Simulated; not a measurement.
**GeF (quartet): from Hartree-Fock to the top rungs, aug-cc-pVTZ**

Aim: climb from Hartree-Fock through coupled cluster and multireference methods for GeF (quartet) at one geometry and basis, and see what each rung misses.

Computed with an electronic-structure code, Gaussian basis. Level: aug-cc-pVTZ, core rule «outside noble gas», up to 15 orbitals frozen.

To be run: UHF; CCSD(T) on ROHF; CCSD(T) on UHF; BCCD(T) on ROHF; CCSDT(Q) on ROHF; CCSDT(Q) on UHF; CASSCF and MRCISD+Q, 11 electrons in 8 orbitals; CASSCF and NEVPT2, 11 electrons in 8 orbitals.

9 further runs of the same task are left out: 3 for a known fault of the program, 6 set aside as unsound or not needed. Runs told in other sessions of the task aren't counted.

### Step 1. The geometry

The geometry is a PBE0/def2-TZVPD stationary point (not a proven minimum) of the parent state, kept for this charge and spin. No spin-orbit coupling is included. The filled d shell of Ge may be among the frozen orbitals whatever the setting's name suggests.

2 atoms, charge 0, spin multiplicity 4.

Atoms are counted from 1 here; the program's logs count them from 0.

Bond lengths: Ge1–F2 1.863 Å.

Geometry (Å):

```
atom    x (Å)    y (Å)    z (Å)
 Ge1  0.00000  0.00000  0.00000
  F2  0.00000  0.00000  1.86270
```

In the tables R marks a restricted open-shell determinant and U an unrestricted one; 'valence' is the active space of 11 electrons in 8 orbitals; energies count from the table's Hartree-Fock row.

### Step 2. UHF

The input, in.yaml:

```yaml
crystal:
  periodic: [false, false, false]
  atoms:
    - {symbol: Ge, position_ang: [0.000000, 0.000000, 0.000000]}
    - {symbol: F, position_ang: [0.000000, 0.000000, 1.862700]}
basis:
  gaussian: {orbitals: aug-cc-pVTZ}
magnetization: {spin_polarized: true, initial_magnetization: 3}
hamiltonian: {xc: hf}
output: {orbitals: {seedname: orbitals}}
```

Command:

```console
> dft run in.yaml --threads 1 --pin off --events-out ev --progress --plain --max-ram 4096MiB --backend cpu
```

Log:

```text
Functional definition: HF
  name "HF"
  cite "Fock, Z. Phys. 61, 126 (1930) doi:10.1007/BF01340294"
  parent pbe
  exchange = exact_x
  correlation = 0
791 factors; their error is unknown
mean field evaluation 1: about -59176.0122 eV, gradient 1.2e1 eV
mean field evaluation 2: about -59177.1492 eV, gradient 6.4e0 eV
mean field evaluation 4: about -59177.5617 eV, gradient 1.5e0 eV
mean field evaluation 8: about -59177.6801 eV, gradient 1.3e-1 eV
mean field evaluation 16: about -59178.7060 eV, gradient 1.4e-5 eV
mean field -59178.70596307 eV, -2174.7773313754 hartree, gradient 1.4e-5 eV, S^2 3.762160; 0 other end points of the search recorded, 0 dependent functions left out
reference -59178.70596307 eV, -2174.7773313754 hartree; 22, 19 occupied and 83, 86 virtual orbitals, 791 factors
Total energy: -59178.70596307 eV, -2174.7773313754 hartree
```

Wall time 2 s (1 thread of AMD EPYC 7R13, shared host).

From the report: ⟨S²⟩ of the determinant 3.762 (pure quartet: 3.75).

### Step 3. CCSD(T) on ROHF

The input, in.yaml:

```yaml
crystal:
  periodic: [false, false, false]
  atoms:
    - {symbol: Ge, position_ang: [0.000000, 0.000000, 0.000000]}
    - {symbol: F, position_ang: [0.000000, 0.000000, 1.862700]}
basis:
  gaussian: {orbitals: aug-cc-pVTZ}
magnetization: {spin_polarized: false, initial_magnetization: 3}
correlation: {method: ccsd_t, electrons: outside_noble_gas}
```

Command:

```console
> dft run in.yaml --threads 2 --pin off --events-out ev --progress --plain --max-ram 24576MiB --backend cuda --devices 0, --max-vram 18GiB
```

Log:

```text
Functional definition: HF
  name "HF"
  cite "Fock, Z. Phys. 61, 126 (1930) doi:10.1007/BF01340294"
  parent pbe
  exchange = exact_x
  correlation = 0
671 factors; integrals over basis functions are off by at most 1.1e-3 eV
mean field evaluation 1: about -59176.2922 eV, gradient 2.4e1 eV
mean field evaluation 2: about -59176.2932 eV, gradient 2.4e1 eV
mean field evaluation 4: about -59178.4569 eV, gradient 3.4e0 eV
mean field evaluation 8: about -59178.6130 eV, gradient 2.9e-1 eV
mean field evaluation 16: about -59178.5644 eV, gradient 2.3e0 eV
mean field evaluation 32: about -59178.5639 eV, gradient 2.7e0 eV
mean field evaluation 64: about -59171.0505 eV, gradient 4.1e0 eV
mean field evaluation 96: about -59172.4974 eV, gradient 8.5e-1 eV
mean field evaluation 128: about -59172.4557 eV, gradient 3.8e-2 eV
mean field evaluation 160: about -59172.3243 eV, gradient 2.7e-3 eV
mean field evaluation 192: about -59175.5490 eV, gradient 1.2e0 eV
mean field evaluation 224: about -59175.5286 eV, gradient 3.9e-1 eV
mean field evaluation 256: about -59176.6095 eV, gradient 1.8e-4 eV
mean field -59178.61363998 eV, -2174.7739385641 hartree, gradient 2.9e-6 eV, S^2 3.750000; 4 other end points of the search recorded, 0 dependent functions left out
mean field evaluation 288: about -59174.7695 eV, gradient 9.3e-1 eV
mean field evaluation 320: about -59178.1120 eV, gradient 6.2e0 eV
determinant -59178.61363998 eV, -2174.7739385641 hartree, with singles and doubles -59187.22346796 eV, -2175.0903439067 hartree
determinant -59176.60946937 eV, -2174.7002866528 hartree, with singles and doubles -59184.71523225 eV, -2174.9981679443 hartree
determinant -59175.52767940 eV, -2174.6605316046 hartree, with singles and doubles -59184.47202883 eV, -2174.9892303835 hartree
15 core orbitals not correlated: weight in the atoms' cores, before any rotation towards them, 0.980 or more for the frozen orbitals, at most 0.019 for the correlated occupied ones
reference -59178.61363998 eV, -2174.7739385641 hartree; 7, 4 occupied and 83, 86 virtual orbitals, 671 factors
second order -8.51058433 eV of doubles, -0.02196345 eV of singles
cycle   1  -8.58656524 eV  change   -8.9e-1 eV  update   2.3e-2
cycle   2  -8.61446593 eV  change   -2.8e-2 eV  update   7.8e-3
cycle   3  -8.61695952 eV  change   -2.5e-3 eV  update   4.4e-3
cycle   4  -8.62014029 eV  change   -3.2e-3 eV  update   2.3e-3
cycle   5  -8.62227547 eV  change   -2.1e-3 eV  update   1.3e-3
cycle   6  -8.62319527 eV  change   -9.2e-4 eV  update   5.8e-4
cycle   7  -8.62333517 eV  change   -1.4e-4 eV  update   2.2e-4
cycle   8  -8.62336346 eV  change   -2.8e-5 eV  update   8.1e-5
cycle   9  -8.62336373 eV  change   -2.7e-7 eV  update   3.6e-5
cycle  10  -8.62335104 eV  change    1.3e-5 eV  update   1.5e-5
cycle  11  -8.62335093 eV  change    1.2e-7 eV  update   6.0e-6
perturbative correction -0.33299386 eV, -0.0122372988 hartree
Total energy: -59187.56998477 eV, -2175.1030781643 hartree
```

It took 10 s on 1 × H100 (card shared with other runs) with 2 threads of AMD EPYC 7R13, shared host; peak host memory 0.8 GiB.

From the report: correlation -8.9563 eV; T1 0.029; largest double amplitude 0.04.

### Step 4. CCSD(T) on UHF

in.yaml: that of step 3 with these lines changed.

```diff
@@ -7,3 +7,3 @@
   gaussian: {orbitals: aug-cc-pVTZ}
-magnetization: {spin_polarized: false, initial_magnetization: 3}
+magnetization: {spin_polarized: true, initial_magnetization: 3}
 correlation: {method: ccsd_t, electrons: outside_noble_gas}
```

Launched as before.

Log:

```text
Functional definition: HF
  name "HF"
  cite "Fock, Z. Phys. 61, 126 (1930) doi:10.1007/BF01340294"
  parent pbe
  exchange = exact_x
  correlation = 0
671 factors; integrals over basis functions are off by at most 1.1e-3 eV
mean field evaluation 1: about -59177.0536 eV, gradient 1.2e1 eV
mean field evaluation 2: about -59177.0549 eV, gradient 1.2e1 eV
mean field evaluation 4: about -59178.4459 eV, gradient 3.6e0 eV
mean field evaluation 8: about -59178.6953 eV, gradient 4.8e-1 eV
mean field evaluation 16: about -59178.1802 eV, gradient 6.3e0 eV
mean field evaluation 32: about -59168.0878 eV, gradient 3.2e1 eV
mean field evaluation 64: about -59177.6929 eV, gradient 9.7e0 eV
mean field evaluation 96: about -59176.8866 eV, gradient 2.3e-2 eV
mean field evaluation 128: about -59176.8856 eV, gradient 1.5e-1 eV
mean field evaluation 160: about -59174.7798 eV, gradient 2.7e-2 eV
mean field evaluation 192: about -59172.5002 eV, gradient 4.4e0 eV
mean field evaluation 224: about -59171.8250 eV, gradient 5.8e0 eV
mean field evaluation 256: about -59174.9658 eV, gradient 6.5e0 eV
mean field evaluation 288: about -59175.7625 eV, gradient 2.8e-1 eV
mean field evaluation 320: about -59176.8866 eV, gradient 3.7e-2 eV
mean field evaluation 352: about -59175.7675 eV, gradient 2.0e-2 eV
mean field evaluation 384: about -59174.7798 eV, gradient 1.3e-3 eV
mean field evaluation 416: about -59177.0598 eV, gradient 1.8e1 eV
mean field evaluation 448: about -59175.7675 eV, gradient 9.9e-4 eV
mean field evaluation 480: about -59175.8661 eV, gradient 1.1e1 eV
mean field -59178.70636936 eV, -2174.7773463061 hartree, gradient 1.5e-6 eV, S^2 3.762160; 10 other end points of the search recorded, 0 dependent functions left out
determinant -59178.70636936 eV, -2174.7773463061 hartree, with singles and doubles -59187.26864228 eV, -2175.0920040321 hartree
determinant -59176.88664092 eV, -2174.7104725195 hartree, with singles and doubles -59184.72170206 eV, -2174.9984057054 hartree
determinant -59175.76747531 eV, -2174.6693439417 hartree, with singles and doubles -59184.50781289 eV, -2174.9905454233 hartree
determinant -59174.77980070 eV, -2174.6330475692 hartree, with singles and doubles -59182.82934482 eV, -2174.9288628597 hartree
determinant -59174.61914154 eV, -2174.6271434542 hartree, with singles and doubles -59182.69932054 eV, -2174.9240845555 hartree
15 core orbitals not correlated: weight in the atoms' cores, before any rotation towards them, 0.972 or more for the frozen orbitals, at most 0.027 for the correlated occupied ones
reference -59178.70636936 eV, -2174.7773463061 hartree; 7, 4 occupied and 83, 86 virtual orbitals, 671 factors
second order -8.45834569 eV of doubles, -0.00000000 eV of singles
cycle   1  -8.53792570 eV  change   -8.9e-1 eV  update   2.1e-2
cycle   2  -8.56322543 eV  change   -2.5e-2 eV  update   6.1e-3
cycle   3  -8.56408222 eV  change   -8.6e-4 eV  update   3.7e-3
cycle   4  -8.56578692 eV  change   -1.7e-3 eV  update   1.7e-3
cycle   5  -8.56657135 eV  change   -7.8e-4 eV  update   1.0e-3
cycle   6  -8.56701019 eV  change   -4.4e-4 eV  update   4.5e-4
cycle   7  -8.56697713 eV  change    3.3e-5 eV  update   1.7e-4
cycle   8  -8.56696927 eV  change    7.9e-6 eV  update   5.6e-5
cycle   9  -8.56695308 eV  change    1.6e-5 eV  update   2.3e-5
cycle  10  -8.56694071 eV  change    1.2e-5 eV  update   1.1e-5
perturbative correction -0.32501597 eV, -0.0119441164 hartree
Total energy: -59187.59832604 eV, -2175.1041196869 hartree
```

Run time: 17 s. Hardware: 1 × H100 (card shared with other runs) with 2 threads of AMD EPYC 7R13, shared host; peak host memory 0.81 GiB.

From the report: ⟨S²⟩ of the determinant 3.762 (pure quartet: 3.75); correlation -8.8920 eV; T1 0.022; largest double amplitude 0.04.

### Step 5. BCCD(T) on ROHF

The input, in.yaml:

```yaml
crystal:
  periodic: [false, false, false]
  atoms:
    - {symbol: Ge, position_ang: [0.000000, 0.000000, 0.000000]}
    - {symbol: F, position_ang: [0.000000, 0.000000, 1.862700]}
basis:
  gaussian: {orbitals: aug-cc-pVTZ}
magnetization: {spin_polarized: false, initial_magnetization: 3}
correlation: {method: bccd_t, electrons: outside_noble_gas}
```

Same command.

Log:

```text
Functional definition: HF
  name "HF"
  cite "Fock, Z. Phys. 61, 126 (1930) doi:10.1007/BF01340294"
  parent pbe
  exchange = exact_x
  correlation = 0
671 factors; integrals over basis functions are off by at most 1.1e-3 eV
mean field evaluation 1: about -59176.2922 eV, gradient 2.4e1 eV
mean field evaluation 2: about -59176.2932 eV, gradient 2.4e1 eV
mean field evaluation 4: about -59178.4569 eV, gradient 3.4e0 eV
mean field evaluation 8: about -59178.6130 eV, gradient 2.9e-1 eV
mean field evaluation 16: about -59178.5644 eV, gradient 2.3e0 eV
mean field evaluation 32: about -59178.5639 eV, gradient 2.7e0 eV
mean field evaluation 64: about -59171.0505 eV, gradient 4.1e0 eV
mean field evaluation 96: about -59172.4974 eV, gradient 8.5e-1 eV
mean field evaluation 128: about -59172.4557 eV, gradient 3.8e-2 eV
mean field evaluation 160: about -59172.3243 eV, gradient 2.7e-3 eV
mean field evaluation 192: about -59175.5490 eV, gradient 1.2e0 eV
mean field evaluation 224: about -59175.5286 eV, gradient 3.9e-1 eV
mean field evaluation 256: about -59176.6095 eV, gradient 1.8e-4 eV
mean field -59178.61363998 eV, -2174.7739385641 hartree, gradient 2.9e-6 eV, S^2 3.750000; 4 other end points of the search recorded, 0 dependent functions left out
mean field evaluation 288: about -59174.7695 eV, gradient 9.3e-1 eV
mean field evaluation 320: about -59178.1120 eV, gradient 6.2e0 eV
determinant -59178.61363998 eV, -2174.7739385641 hartree, with singles and doubles -59187.22346796 eV, -2175.0903439067 hartree
determinant -59176.60946937 eV, -2174.7002866528 hartree, with singles and doubles -59184.71523225 eV, -2174.9981679443 hartree
determinant -59175.52767940 eV, -2174.6605316046 hartree, with singles and doubles -59184.47202883 eV, -2174.9892303835 hartree
15 core orbitals not correlated: weight in the atoms' cores, before any rotation towards them, 0.980 or more for the frozen orbitals, at most 0.019 for the correlated occupied ones
reference -59178.61363998 eV, -2174.7739385641 hartree; 7, 4 occupied and 83, 86 virtual orbitals, 671 factors
second order -8.51058433 eV of doubles, -0.02196345 eV of singles
cycle   1  -8.55654095 eV  change   -8.6e-1 eV  update   2.9e-2
cycle   2  -8.59084736 eV  change   -3.4e-2 eV  update   1.1e-2
cycle   3  -8.59572608 eV  change   -4.9e-3 eV  update   5.3e-3
cycle   4  -8.59152256 eV  change    4.2e-3 eV  update   3.6e-3
cycle   5  -8.59442670 eV  change   -2.9e-3 eV  update   2.1e-3
cycle   6  -8.59435738 eV  change    6.9e-5 eV  update   8.9e-4
cycle   7  -8.59441122 eV  change   -5.4e-5 eV  update   3.4e-4
cycle   8  -8.59452032 eV  change   -1.1e-4 eV  update   1.3e-4
cycle   9  -8.59454406 eV  change   -2.4e-5 eV  update   5.5e-5
cycle  10  -8.59453063 eV  change    1.3e-5 eV  update   2.5e-5
cycle  11  -8.59453566 eV  change   -5.0e-6 eV  update   9.6e-6
perturbative correction -0.36182711 eV, -0.0132969011 hartree
Total energy: -59187.57000275 eV, -2175.1030788253 hartree
```

It took 9.5 s on 1 × H100 (card shared with other runs) with 2 threads of AMD EPYC 7R13, shared host; peak host memory 0.81 GiB.

From the report: correlation -8.9564 eV; largest double amplitude 0.04.

### Step 6. CCSDT(Q) on ROHF

in.yaml: that of step 5 with these lines changed.

```diff
@@ -8,2 +8,2 @@
 magnetization: {spin_polarized: false, initial_magnetization: 3}
-correlation: {method: bccd_t, electrons: outside_noble_gas}
+correlation: {method: ccsdt_q, electrons: outside_noble_gas}
```

Launched as before.

Log:

```text
Functional definition: HF
  name "HF"
  cite "Fock, Z. Phys. 61, 126 (1930) doi:10.1007/BF01340294"
  parent pbe
  exchange = exact_x
  correlation = 0
1165 factors; integrals over basis functions are off by at most 1.7e-7 eV
mean field evaluation 1: about -59176.2919 eV, gradient 2.4e1 eV
mean field evaluation 2: about -59176.2932 eV, gradient 2.4e1 eV
mean field evaluation 4: about -59178.4570 eV, gradient 3.4e0 eV
mean field evaluation 8: about -59178.6130 eV, gradient 3.0e-1 eV
mean field evaluation 16: about -59178.5631 eV, gradient 2.3e0 eV
mean field evaluation 32: about -59175.3735 eV, gradient 2.3e1 eV
mean field evaluation 64: about -59170.8984 eV, gradient 6.0e0 eV
mean field evaluation 96: about -59172.8323 eV, gradient 2.7e1 eV
mean field evaluation 128: about -59172.4585 eV, gradient 2.4e-1 eV
mean field evaluation 160: about -59172.3244 eV, gradient 6.0e-4 eV
mean field evaluation 192: about -59175.5276 eV, gradient 8.8e-2 eV
mean field evaluation 224: about -59176.6095 eV, gradient 2.3e-2 eV
mean field evaluation 256: about -59175.5277 eV, gradient 4.6e-4 eV
mean field -59178.61368058 eV, -2174.7739400563 hartree, gradient 2.9e-6 eV, S^2 3.750000; 4 other end points of the search recorded, 0 dependent functions left out
mean field evaluation 288: about -59176.8867 eV, gradient 7.2e-5 eV
determinant -59178.61368058 eV, -2174.7739400563 hartree, with singles and doubles -59187.22351723 eV, -2175.0903457173 hartree
determinant -59176.60950770 eV, -2174.7002880613 hartree, with singles and doubles -59184.71523666 eV, -2174.9981681062 hartree
determinant -59175.52771815 eV, -2174.6605330288 hartree, with singles and doubles -59184.47197493 eV, -2174.9892284027 hartree
15 core orbitals not correlated: weight in the atoms' cores, before any rotation towards them, 0.980 or more for the frozen orbitals, at most 0.019 for the correlated occupied ones
reference -59178.61368058 eV, -2174.7739400563 hartree; 7, 4 occupied and 83, 86 virtual orbitals, 1165 factors
second order -8.51059829 eV of doubles, -0.02196335 eV of singles
cycle   1  -8.29056627 eV  change    2.4e-1 eV  update   1.0e-1
cycle   2  -8.68556865 eV  change   -4.0e-1 eV  update   6.5e-2
cycle   3  -8.97957045 eV  change   -2.9e-1 eV  update   3.0e-2
cycle   4  -8.98854097 eV  change   -9.0e-3 eV  update   1.6e-2
cycle   5  -8.94565829 eV  change    4.3e-2 eV  update   1.1e-2
cycle   6  -8.95555465 eV  change   -9.9e-3 eV  update   6.0e-3
cycle   7  -8.96982067 eV  change   -1.4e-2 eV  update   2.4e-3
cycle   8  -8.97282435 eV  change   -3.0e-3 eV  update   1.6e-3
cycle   9  -8.97048824 eV  change    2.3e-3 eV  update   5.9e-4
cycle  10  -8.97082690 eV  change   -3.4e-4 eV  update   3.8e-4
cycle  11  -8.96992090 eV  change    9.1e-4 eV  update   1.9e-4
cycle  12  -8.96978713 eV  change    1.3e-4 eV  update   1.0e-4
cycle  13  -8.96989211 eV  change   -1.0e-4 eV  update   4.9e-5
cycle  14  -8.96987189 eV  change    2.0e-5 eV  update   2.5e-5
cycle  15  -8.96986892 eV  change    3.0e-6 eV  update   1.3e-5
cycle  16  -8.96987740 eV  change   -8.5e-6 eV  update   7.4e-6
cycle  17  -8.96987694 eV  change    4.6e-7 eV  update   4.5e-6
cycle  18  -8.96987381 eV  change    3.1e-6 eV  update   2.2e-6
cycle  19  -8.96987278 eV  change    1.0e-6 eV  update   1.5e-6
cycle  20  -8.96987262 eV  change    1.6e-7 eV  update   1.0e-6
perturbative correction -0.00753412 eV, -0.0002768739 hartree
Total energy: -59187.59108733 eV, -2175.1038536691 hartree
```

Wall time 25 s (1 × H100 (card shared with other runs) with 2 threads of AMD EPYC 7R13, shared host); peak host memory 1.2 GiB.

From the report: correlation -8.9774 eV; T1 0.031; largest double amplitude 0.04.

### Step 7. CCSDT(Q) on UHF

in.yaml: that of step 6 with these lines changed.

```diff
@@ -7,3 +7,3 @@
   gaussian: {orbitals: aug-cc-pVTZ}
-magnetization: {spin_polarized: false, initial_magnetization: 3}
+magnetization: {spin_polarized: true, initial_magnetization: 3}
 correlation: {method: ccsdt_q, electrons: outside_noble_gas}
```

Same command.

Log:

```text
Functional definition: HF
  name "HF"
  cite "Fock, Z. Phys. 61, 126 (1930) doi:10.1007/BF01340294"
  parent pbe
  exchange = exact_x
  correlation = 0
1165 factors; integrals over basis functions are off by at most 1.7e-7 eV
mean field evaluation 1: about -59177.0533 eV, gradient 1.2e1 eV
mean field evaluation 2: about -59177.0546 eV, gradient 1.2e1 eV
mean field evaluation 4: about -59178.4460 eV, gradient 3.6e0 eV
mean field evaluation 8: about -59178.6956 eV, gradient 4.8e-1 eV
mean field evaluation 16: about -59178.1794 eV, gradient 6.3e0 eV
mean field evaluation 32: about -59168.0855 eV, gradient 3.2e1 eV
mean field evaluation 64: about -59177.6934 eV, gradient 9.7e0 eV
mean field evaluation 96: about -59176.8867 eV, gradient 3.8e-2 eV
mean field evaluation 128: about -59176.8824 eV, gradient 3.2e-1 eV
mean field evaluation 160: about -59174.7798 eV, gradient 8.3e-3 eV
mean field evaluation 192: about -59173.9238 eV, gradient 3.6e0 eV
mean field evaluation 224: about -59171.8719 eV, gradient 7.1e0 eV
mean field evaluation 256: about -59171.5670 eV, gradient 6.2e0 eV
mean field evaluation 288: about -59175.7637 eV, gradient 2.8e-1 eV
mean field evaluation 320: about -59176.8867 eV, gradient 7.0e-3 eV
mean field evaluation 352: about -59175.7675 eV, gradient 2.0e-2 eV
mean field evaluation 384: about -59174.7798 eV, gradient 1.3e-3 eV
mean field evaluation 416: about -59178.6050 eV, gradient 2.4e0 eV
mean field evaluation 448: about -59175.6534 eV, gradient 1.6e0 eV
mean field evaluation 480: about -59173.6175 eV, gradient 5.6e0 eV
mean field -59178.70640955 eV, -2174.7773477830 hartree, gradient 1.8e-6 eV, S^2 3.762160; 10 other end points of the search recorded, 0 dependent functions left out
determinant -59178.70640955 eV, -2174.7773477830 hartree, with singles and doubles -59187.27686088 eV, -2175.0923060601 hartree
determinant -59176.88667934 eV, -2174.7104739314 hartree, with singles and doubles -59184.72389212 eV, -2174.9984861888 hartree
determinant -59175.76751281 eV, -2174.6693453197 hartree, with singles and doubles -59184.51074780 eV, -2174.9906532795 hartree
determinant -59174.77983990 eV, -2174.6330490100 hartree, with singles and doubles -59182.83504297 eV, -2174.9290722629 hartree
determinant -59174.61918081 eV, -2174.6271448971 hartree, with singles and doubles -59182.70265839 eV, -2174.9242072193 hartree
15 core orbitals not correlated: weight in the atoms' cores, before any rotation towards them, 0.972 or more for the frozen orbitals, at most 0.027 for the correlated occupied ones
reference -59178.70640955 eV, -2174.7773477830 hartree; 7, 4 occupied and 83, 86 virtual orbitals, 1165 factors
second order -8.45836044 eV of doubles, -0.00000000 eV of singles
cycle   1  -8.25779880 eV  change    2.0e-1 eV  update   9.8e-2
cycle   2  -8.64058240 eV  change   -3.8e-1 eV  update   6.1e-2
cycle   3  -8.92736038 eV  change   -2.9e-1 eV  update   2.6e-2
cycle   4  -8.92624809 eV  change    1.1e-3 eV  update   1.2e-2
cycle   5  -8.89257465 eV  change    3.4e-2 eV  update   7.5e-3
cycle   6  -8.89570892 eV  change   -3.1e-3 eV  update   4.3e-3
cycle   7  -8.90638545 eV  change   -1.1e-2 eV  update   1.9e-3
cycle   8  -8.90945038 eV  change   -3.1e-3 eV  update   1.3e-3
cycle   9  -8.90732095 eV  change    2.1e-3 eV  update   5.3e-4
cycle  10  -8.90783452 eV  change   -5.1e-4 eV  update   3.4e-4
cycle  11  -8.90702614 eV  change    8.1e-4 eV  update   1.7e-4
cycle  12  -8.90695264 eV  change    7.3e-5 eV  update   8.1e-5
cycle  13  -8.90701327 eV  change   -6.1e-5 eV  update   4.1e-5
cycle  14  -8.90699973 eV  change    1.4e-5 eV  update   2.3e-5
cycle  15  -8.90699308 eV  change    6.7e-6 eV  update   1.4e-5
cycle  16  -8.90699995 eV  change   -6.9e-6 eV  update   9.8e-6
cycle  17  -8.90699881 eV  change    1.1e-6 eV  update   6.5e-6
cycle  18  -8.90699716 eV  change    1.6e-6 eV  update   3.3e-6
cycle  19  -8.90699818 eV  change   -1.0e-6 eV  update   2.2e-6
cycle  20  -8.90699860 eV  change   -4.2e-7 eV  update   1.5e-6
cycle  21  -8.90699797 eV  change    6.3e-7 eV  update   8.5e-7
perturbative correction -0.01523107 eV, -0.0005597317 hartree
Total energy: -59187.62863859 eV, -2175.1052336526 hartree
```

Run time: 26 s. Hardware: 1 × H100 (card shared with other runs) with 2 threads of AMD EPYC 7R13, shared host; peak host memory 1 GiB.

From the report: ⟨S²⟩ of the determinant 3.762 (pure quartet: 3.75); correlation -8.9222 eV; T1 0.023; largest double amplitude 0.04.

[end of part 1 of 2]
